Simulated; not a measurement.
# TaO3: a frozen normal mode, part 2 of 2

The task, for TaO3: trace the energy along mode 10.

DFT PBEsol, scalar-relativistic, plane waves, PAW.

## (7) At x = -0.100 Å

File input.yaml:

```yaml
crystal:
  lattice:
    - [3.9232468859, 0.0, 0.0]
    - [0.0, 3.9232468859, 0.0]
    - [0.0, 0.0, 3.9232468859]
  atoms:
    - { symbol: Ta, position: [0.5, 0.5, 0.4990083748] }
    - { symbol: O, position: [0.0, 0.5, 0.4928630695], spin: 0.2 }
    - { symbol: O, position: [0.5, 0.5, 0.0254890918], spin: 0.2 }
    - { symbol: O, position: [0.5, 0.0, 0.4928630695], spin: 0.2 }
basis:
  ecutwfc: 420
kpoints:
  mp_grid: { grid: [12, 12, 12] }
hamiltonian:
  xc: pbesol
scf:
  occupations: { method: gaussian, width: 0.15 }
output:
  forces: true
  stress: true
  eigenvalues: true
  populations: true
  write_density: true
  write_potential: true
  elf: true
  volumetric_format: npy
magnetization:
  spin_polarized: true
```

Command:

```sh
> dft run input.yaml --threads 2 --pin off --max-ram 5120MiB --backend cpu --events-out ev --progress --plain --runs-dir out
```

Standard output (excerpt; [...] marks lines left out):

```text
[...]
at 2 of the mixer's solves, the last at iteration 8, it left a direction of its history that read negative out of its fit and stepped the other way along it
SCF converged after 16 iterations
Magnetization: 0.8956 μB (15.9478 up, 15.0522 down)
Absolute magnetization: 1.0759 μB (∫|ρ↑−ρ↓|, with the PAW one-centre terms)
Spin contamination: 0.0058 ħ² per cell (⟨S²⟩ above its minimum at these occupations)
Per-site moments (μB) at R_I (Å): [(-0.03257473047168403, 0.7663148841328822), (0.2957066810486071, 0.8092307841336831), (0.27317564359121566, 0.7663148841328822), (0.2957066810486068, 0.8092307841336831)]
Free energy (F): -11490.295044 eV
[...]
E sigma→0 (E₀):  -11490.282903 eV
Entropy (-TS):   -0.024282 eV (-6.070 meV/atom)
Fermi energy:    4.196777 eV
[...]
--- Forces (eV/Å), atoms counted from 1 ---
  atom   1  Ta    -0.00000000     0.00000000     0.95010811
  atom   2  O      0.00000000     0.00000000     0.48576561
  atom   3  O     -0.00000000     0.00000000    -1.92164220
  atom   4  O     -0.00000000     0.00000000     0.48576561
[...]
--- Stress (GPa, compression-positive) ---
        0.975905       0.000000      -0.000000
        0.000000       0.975905       0.000000
       -0.000000       0.000000       4.121934
  P = ⅓ Tr σ = 2.0246 GPa (20.246 kbar)
--- Band table (eV; the first three rows and the last of 392) ---
  k-point 0 ↑: bands = ["-62.5533", "-29.2031", "-29.1406", "-29.1406", "-13.3745", "-12.6966", "-12.6843", "1.7981", "1.7981", "1.8623", "3.1576", "3.1576", "3.2215", "3.5133", "3.5579", "3.5579", "7.2829", "7.3782", "7.3782", "11.0340"]
[...]
--- Löwdin populations: 4 sites ---
  site symbol       q [e]    m [muB]
     0     Ta     11.2752    -0.1223
     1      O      6.5355     0.3469
     2      O      6.5223     0.3303
     3      O      6.5355     0.3469
  spilling = 0.004241 (of n_electrons = 31.000000)
```

Run time: 59 s. Hardware: 2 threads of Arm Neoverse V2, shared host; peak memory 0.69 GiB.

Per atom:

```
atom  moment in the atom's sphere (μB)  Löwdin electrons
 Ta1                             -0.03             11.28
  O2                              0.30              6.54
  O3                              0.27              6.52
  O4                              0.30              6.54
```

Density in a lattice plane of the grid's cell (edges 3.92 and 3.92 Å, at 0.500 of the third edge), which holds Ta and O.

Ten even steps from '0' (0.01 e/Å³) to '9' (7.63 e/Å³):
```
000000001246764210000000
000000000123432100000000
000000000011111000000000
000000000000100000000000
000000000000100000000000
000000000112221100000000
211100001234443210000111
543210012455655421001234
875321113555555531112357
997421123554345532112479
986421113555555531112468
654210012455555421001245
221100001234443210000112
100000000112221100000000
000000000011111000000000
000000000111211100000000
000000001124442110000000
000000001357875310000000
000000001468986410000000
000000001368986310000000
```
Columns run along the first of these edges and rows up along the second, over one cell in 24 and 20 even steps from the bottom left corner. Atoms in the plane (fractional): Ta at (0.50, 0.50), O at (0.00, 0.49), O at (0.50, 0.03).

ELF in the same plane.

Ten even steps from '0' (0.00) to '9' (0.84):
```
000013689998789998631000
000002478999999987420000
100001246899999864210000
432110123344444332101123
765421001112221110012456
888752112356665321125788
999974124789998742147999
899985236887678863258999
578985247863136874258987
247986257741014775268974
468985247863136874258986
889985236887678863258998
999974124688888642147999
998752111344444311125789
776421112233333221112467
432111245778887754211123
110001468999999986410001
000013689998789998631000
000014789975357998741000
000024789975357998742000
```
Columns run along the first of these edges and rows up along the second, over one cell in 24 and 20 even steps from the bottom left corner. Atoms in the plane (fractional): Ta at (0.50, 0.50), O at (0.00, 0.49), O at (0.50, 0.03).

Both are smooth fields of the valence electrons: close to the nuclei they are not physical.

Spin density (up less down) in a lattice plane of the grid's cell (edges 3.92 and 3.92 Å, at 0.500 of the third edge), which holds Ta and O.

Ten even steps from '0' (-0.01 e/Å³) to '9' (0.53 e/Å³):
```
000000001232123210000000
000000000110001100000000
000000000000000000000000
000000000000000000000000
000000000000000000000000
110000000000000000000001
221000000000000000000012
653100000000000000000135
963100000000000000000136
841000000000000000000014
962100000000000000000126
863100000000000000000136
331100000000000000000113
110000000000000000000001
000000000000000000000000
000000000000000000000000
000000000110001100000000
000000001232123210000000
000000012478687421000000
000000012478687421000000
```
Columns run along the first of these edges and rows up along the second, over one cell in 24 and 20 even steps from the bottom left corner. Atoms in the plane (fractional): Ta at (0.50, 0.50), O at (0.00, 0.49), O at (0.50, 0.03).

Maxima of ELF outside the ion cores: 0.85 in the shell around O, 0.6 Å from O; 0.84 beside O, off the lines to its neighbours, 0.6 Å from O.

## (8) x = 0.050 Å

File input.yaml:

```yaml
crystal:
  lattice:
    - [3.9232468859, 0.0, 0.0]
    - [0.0, 3.9232468859, 0.0]
    - [0.0, 0.0, 3.9232468859]
  atoms:
    - { symbol: Ta, position: [0.5, 0.5, 0.5004958126] }
    - { symbol: O, position: [0.0, 0.5, 0.5035684652], spin: 0.2 }
    - { symbol: O, position: [0.5, 0.5, -0.0127445459], spin: 0.2 }
    - { symbol: O, position: [0.5, 0.0, 0.5035684652], spin: 0.2 }
basis:
  ecutwfc: 420
kpoints:
  mp_grid: { grid: [12, 12, 12] }
hamiltonian:
  xc: pbesol
scf:
  occupations: { method: gaussian, width: 0.15 }
output:
  forces: true
  stress: true
  eigenvalues: true
  populations: true
magnetization:
  spin_polarized: true
```

Command:

```sh
> dft run input.yaml --threads 2 --pin off --max-ram 5120MiB --backend cpu --events-out ev --progress --plain --runs-dir out
```

Standard output (excerpt; [...] marks lines left out):

```text
[...]
at 3 of the mixer's solves, the last at iteration 9, it left a direction of its history that read negative out of its fit and stepped the other way along it
SCF converged after 19 iterations
Magnetization: 0.8918 μB (15.9459 up, 15.0541 down)
Absolute magnetization: 1.0733 μB (∫|ρ↑−ρ↓|, with the PAW one-centre terms)
Spin contamination: 0.0058 ħ² per cell (⟨S²⟩ above its minimum at these occupations)
Per-site moments (μB) at R_I (Å): [(-0.03518732983457974, 0.7877422771748787), (0.2914707906296433, 0.8091849491282964), (0.28352926480228074, 0.7877422771748787), (0.2914707906296433, 0.8091849491282964)]
Free energy (F): -11490.376278 eV
[...]
E sigma→0 (E₀):  -11490.364149 eV
Entropy (-TS):   -0.024258 eV (-6.065 meV/atom)
Fermi energy:    4.190968 eV
[...]
--- Forces (eV/Å), atoms counted from 1 ---
  atom   1  Ta     0.00000000     0.00000000    -0.40736771
  atom   2  O     -0.00000000     0.00000000    -0.24522020
  atom   3  O      0.00000000     0.00000000     0.89782216
  atom   4  O      0.00000000     0.00000000    -0.24522020
[...]
--- Stress (GPa, compression-positive) ---
        0.501034       0.000000      -0.000000
        0.000000       0.501034       0.000000
       -0.000000       0.000000       1.274241
  P = ⅓ Tr σ = 0.7588 GPa (7.588 kbar)
--- Band table (eV; the first three rows and the last of 392) ---
  k-point 0 ↑: bands = ["-62.6023", "-29.2007", "-29.1854", "-29.1854", "-13.3853", "-12.6991", "-12.6958", "1.8224", "1.8224", "1.8381", "3.1991", "3.1991", "3.2152", "3.5435", "3.5542", "3.5542", "7.2554", "7.2796", "7.2796", "11.0454"]
[...]
--- Löwdin populations: 4 sites ---
  site symbol       q [e]    m [muB]
     0     Ta     11.2696    -0.1227
     1      O      6.5343     0.3416
     2      O      6.5310     0.3374
     3      O      6.5343     0.3416
  spilling = 0.004219 (of n_electrons = 31.000000)
```

Run time: 55 s. Hardware: 2 threads of Arm Neoverse V2, shared host; peak memory 0.68 GiB.

## (9) At x = 0.175 Å

File input.yaml:

```yaml
crystal:
  lattice:
    - [3.9232468859, 0.0, 0.0]
    - [0.0, 3.9232468859, 0.0]
    - [0.0, 0.0, 3.9232468859]
  atoms:
    - { symbol: Ta, position: [0.5, 0.5, 0.5017353441] }
    - { symbol: O, position: [0.0, 0.5, 0.5124896283], spin: 0.2 }
    - { symbol: O, position: [0.5, 0.5, -0.0446059106], spin: 0.2 }
    - { symbol: O, position: [0.5, 0.0, 0.5124896283], spin: 0.2 }
basis:
  ecutwfc: 420
kpoints:
  mp_grid: { grid: [12, 12, 12] }
hamiltonian:
  xc: pbesol
scf:
  occupations: { method: gaussian, width: 0.15 }
output:
  forces: true
  stress: true
  eigenvalues: true
  populations: true
magnetization:
  spin_polarized: true
```

Command:

```sh
> dft run input.yaml --threads 2 --pin off --max-ram 5120MiB --backend cpu --events-out ev --progress --plain --runs-dir out
```

Standard output (excerpt; [...] marks lines left out):

```text
Warning: RAYON_NUM_THREADS=2 ignored (pool sized by the plan → 2); use --threads N
[...]
[... 4 set-up lines as earlier in the session ...]
[...]
Crystal: 4 atoms, lattice volume = 60.386 Å³
Basis set: ecut = 420 eV, 1189 PW (Γ), exchange–correlation on 54×54×54 points (8 copies of the dense FFT grid, shifted against one another)
Bands: 20, of which v1, the nominal top of the filled ones, is band 16 counted from 1 (15 counted from 0)
[... 2 set-up lines as earlier in the session ...]
Magnetic group: BNS 99.163 (UNI 823), of the structure as read, at distance tolerance 3.9e-5 Å
k-points: 196 of 1728 (time reversal used)
[...]
Fermi energy:    4.214165 eV
[...]
--- Forces (eV/Å), atoms counted from 1 ---
  atom   1  Ta     0.00000000     0.00000000    -2.31648826
  atom   2  O      0.00000000     0.00000000    -0.82838319
  atom   3  O      0.00000000     0.00000000     3.97323520
  atom   4  O      0.00000000     0.00000000    -0.82838319
[...]
--- Stress (GPa, compression-positive) ---
        2.257618       0.000000      -0.000000
        0.000000       2.257618       0.000000
       -0.000000       0.000000      12.287511
  P = ⅓ Tr σ = 5.6009 GPa (56.009 kbar)
--- Band table (eV; the first three rows and the last of 392) ---
  k-point 0 ↑: bands = ["-62.4250", "-29.2258", "-29.0225", "-29.0225", "-13.3427", "-12.6850", "-12.6539", "1.7173", "1.7173", "1.9284", "3.0542", "3.0542", "3.2372", "3.4318", "3.5766", "3.5766", "7.3553", "7.6372", "7.6372", "10.9998"]
[...]
--- Löwdin populations: 4 sites ---
  site symbol       q [e]    m [muB]
     0     Ta     11.2896    -0.1210
     1      O      6.5389     0.3614
     2      O      6.4990     0.3125
     3      O      6.5389     0.3614
  spilling = 0.004312 (of n_electrons = 31.000000)
```

Wall time 41 s (2 threads of Arm Neoverse V2, shared host); peak memory 0.7 GiB.

## (10) A run with other settings

input.yaml: that of step 9 with these lines changed.

```diff
@@ -15,10 +15,10 @@
 hamiltonian:
-  xc: pbesol
+  xc: lda+u
 scf:
   occupations: { method: gaussian, width: 0.15 }
+  max_iter: 80
 output:
   forces: true
+  eigenvalues: true
   stress: true
-  eigenvalues: true
-  populations: true
 magnetization:
```

Command:

```sh
> dft run input.yaml --threads 2 --pin off --max-ram 5120MiB --backend cpu --events-out ev --progress --plain --runs-dir out
```

Standard output:

```text
Error: YAML parse error: error: line 16 column 7: hamiltonian.xc: unknown variant `lda+u`, expected one of `lda`, `lda-pw`, `pw92`, `pbe`, `pbesol`, `rpbe`, `revpbe`, `blyp`, `pbe0`, `revpbe0`, `b3lyp`, `b3lyp5`, `hse06`, `wpbeh`, `hiss`, `lc_wpbe`, `cam_b3lyp`, `hf`, `r2scan`, `r2scanh`, `r2scan0`, `r2scan50`
  --> <input>:16:7
   |
14 |   mp_grid: { grid: [12, 12, 12] }
15 | hamiltonian:
16 |   xc: lda+u
   |       ^ hamiltonian.xc: unknown variant `lda+u`, expected one of `lda`, `lda-pw`, `pw92`, `pbe`, `pbesol`, `rpbe`, `revpbe`, `blyp`, `pbe0`, `revpbe0`, `b3lyp`, `b3lyp5`, `hse06`, `wpbeh`, `hiss`, `lc_wpbe`, `cam_b3lyp`, `hf`, `r2scan`, `r2scanh`, `r2scan0`, `r2scan50`
17 | scf:
18 |   occupations: { method: gaussian, width: 0.15 }
   |
```

It took 0.01 s on 2 threads of Arm Neoverse V2, shared host; peak memory 0.024 GiB.

## (11) What went wrong

The program refused the input before any cycle. It says: «line 16 column 7: hamiltonian.xc: unknown variant `lda+u`, expected one of `lda`, `lda-pw`, `pw92`, `pbe`, `pbesol`, `rpbe`, `revpbe`, `blyp`, ...»

Look at the input: hamiltonian.xc is lda+u. The method's name matches nothing in the program's list.

What to do: set hamiltonian.xc to pbesol. Any name on the list would pass the check; a listed functional of a like name need not be the same functional.

## (12) Results of the scan

Collected from the runs (energy zero: the undisturbed cell):

```
 x (Å)  ΔE (meV/cell)  force along the mode (eV/Å)  pressure (GPa)  moment (μB/cell)
-0.200          480.7                        5.499             7.3              0.91
-0.100          107.2                        2.231             2.0              0.90
 0.000            0.0                        0.000             0.3              0.89
 0.050           26.0                       -1.051             0.8              0.89
 0.150          253.4                       -3.670             4.2              0.90
 0.175          355.6                       -4.527             5.6              0.91
```

Not run, since symmetry makes them alike: 0.200 repeats -0.200, -0.150 repeats 0.150, 0.100 repeats -0.100, -0.050 repeats 0.050. Energy, pressure and gap are the same there.

## (13) Summary of results

What follows sums up all 2 parts.

| quantity | value |
| --- | --- |
| harmonic wavenumber of the mode | 546 cm⁻¹ |
| the same from the force at an amplitude of 0.050 Å | 552 cm⁻¹ |
| step 5, run with mixing.algorithm broyden, mixing.beta 0.9 (against step 4) | 0.0 meV/atom |
| step 10, run with xc lda+u (against step 9) | refused |

What this shows: The force at the smallest amplitude gives 552 cm⁻¹ against 546 cm⁻¹ from the phonon run, so the curve is close to a parabola there. The undisturbed cell stays the lowest of the sampled points. Spin-orbit coupling is left out for Ta.
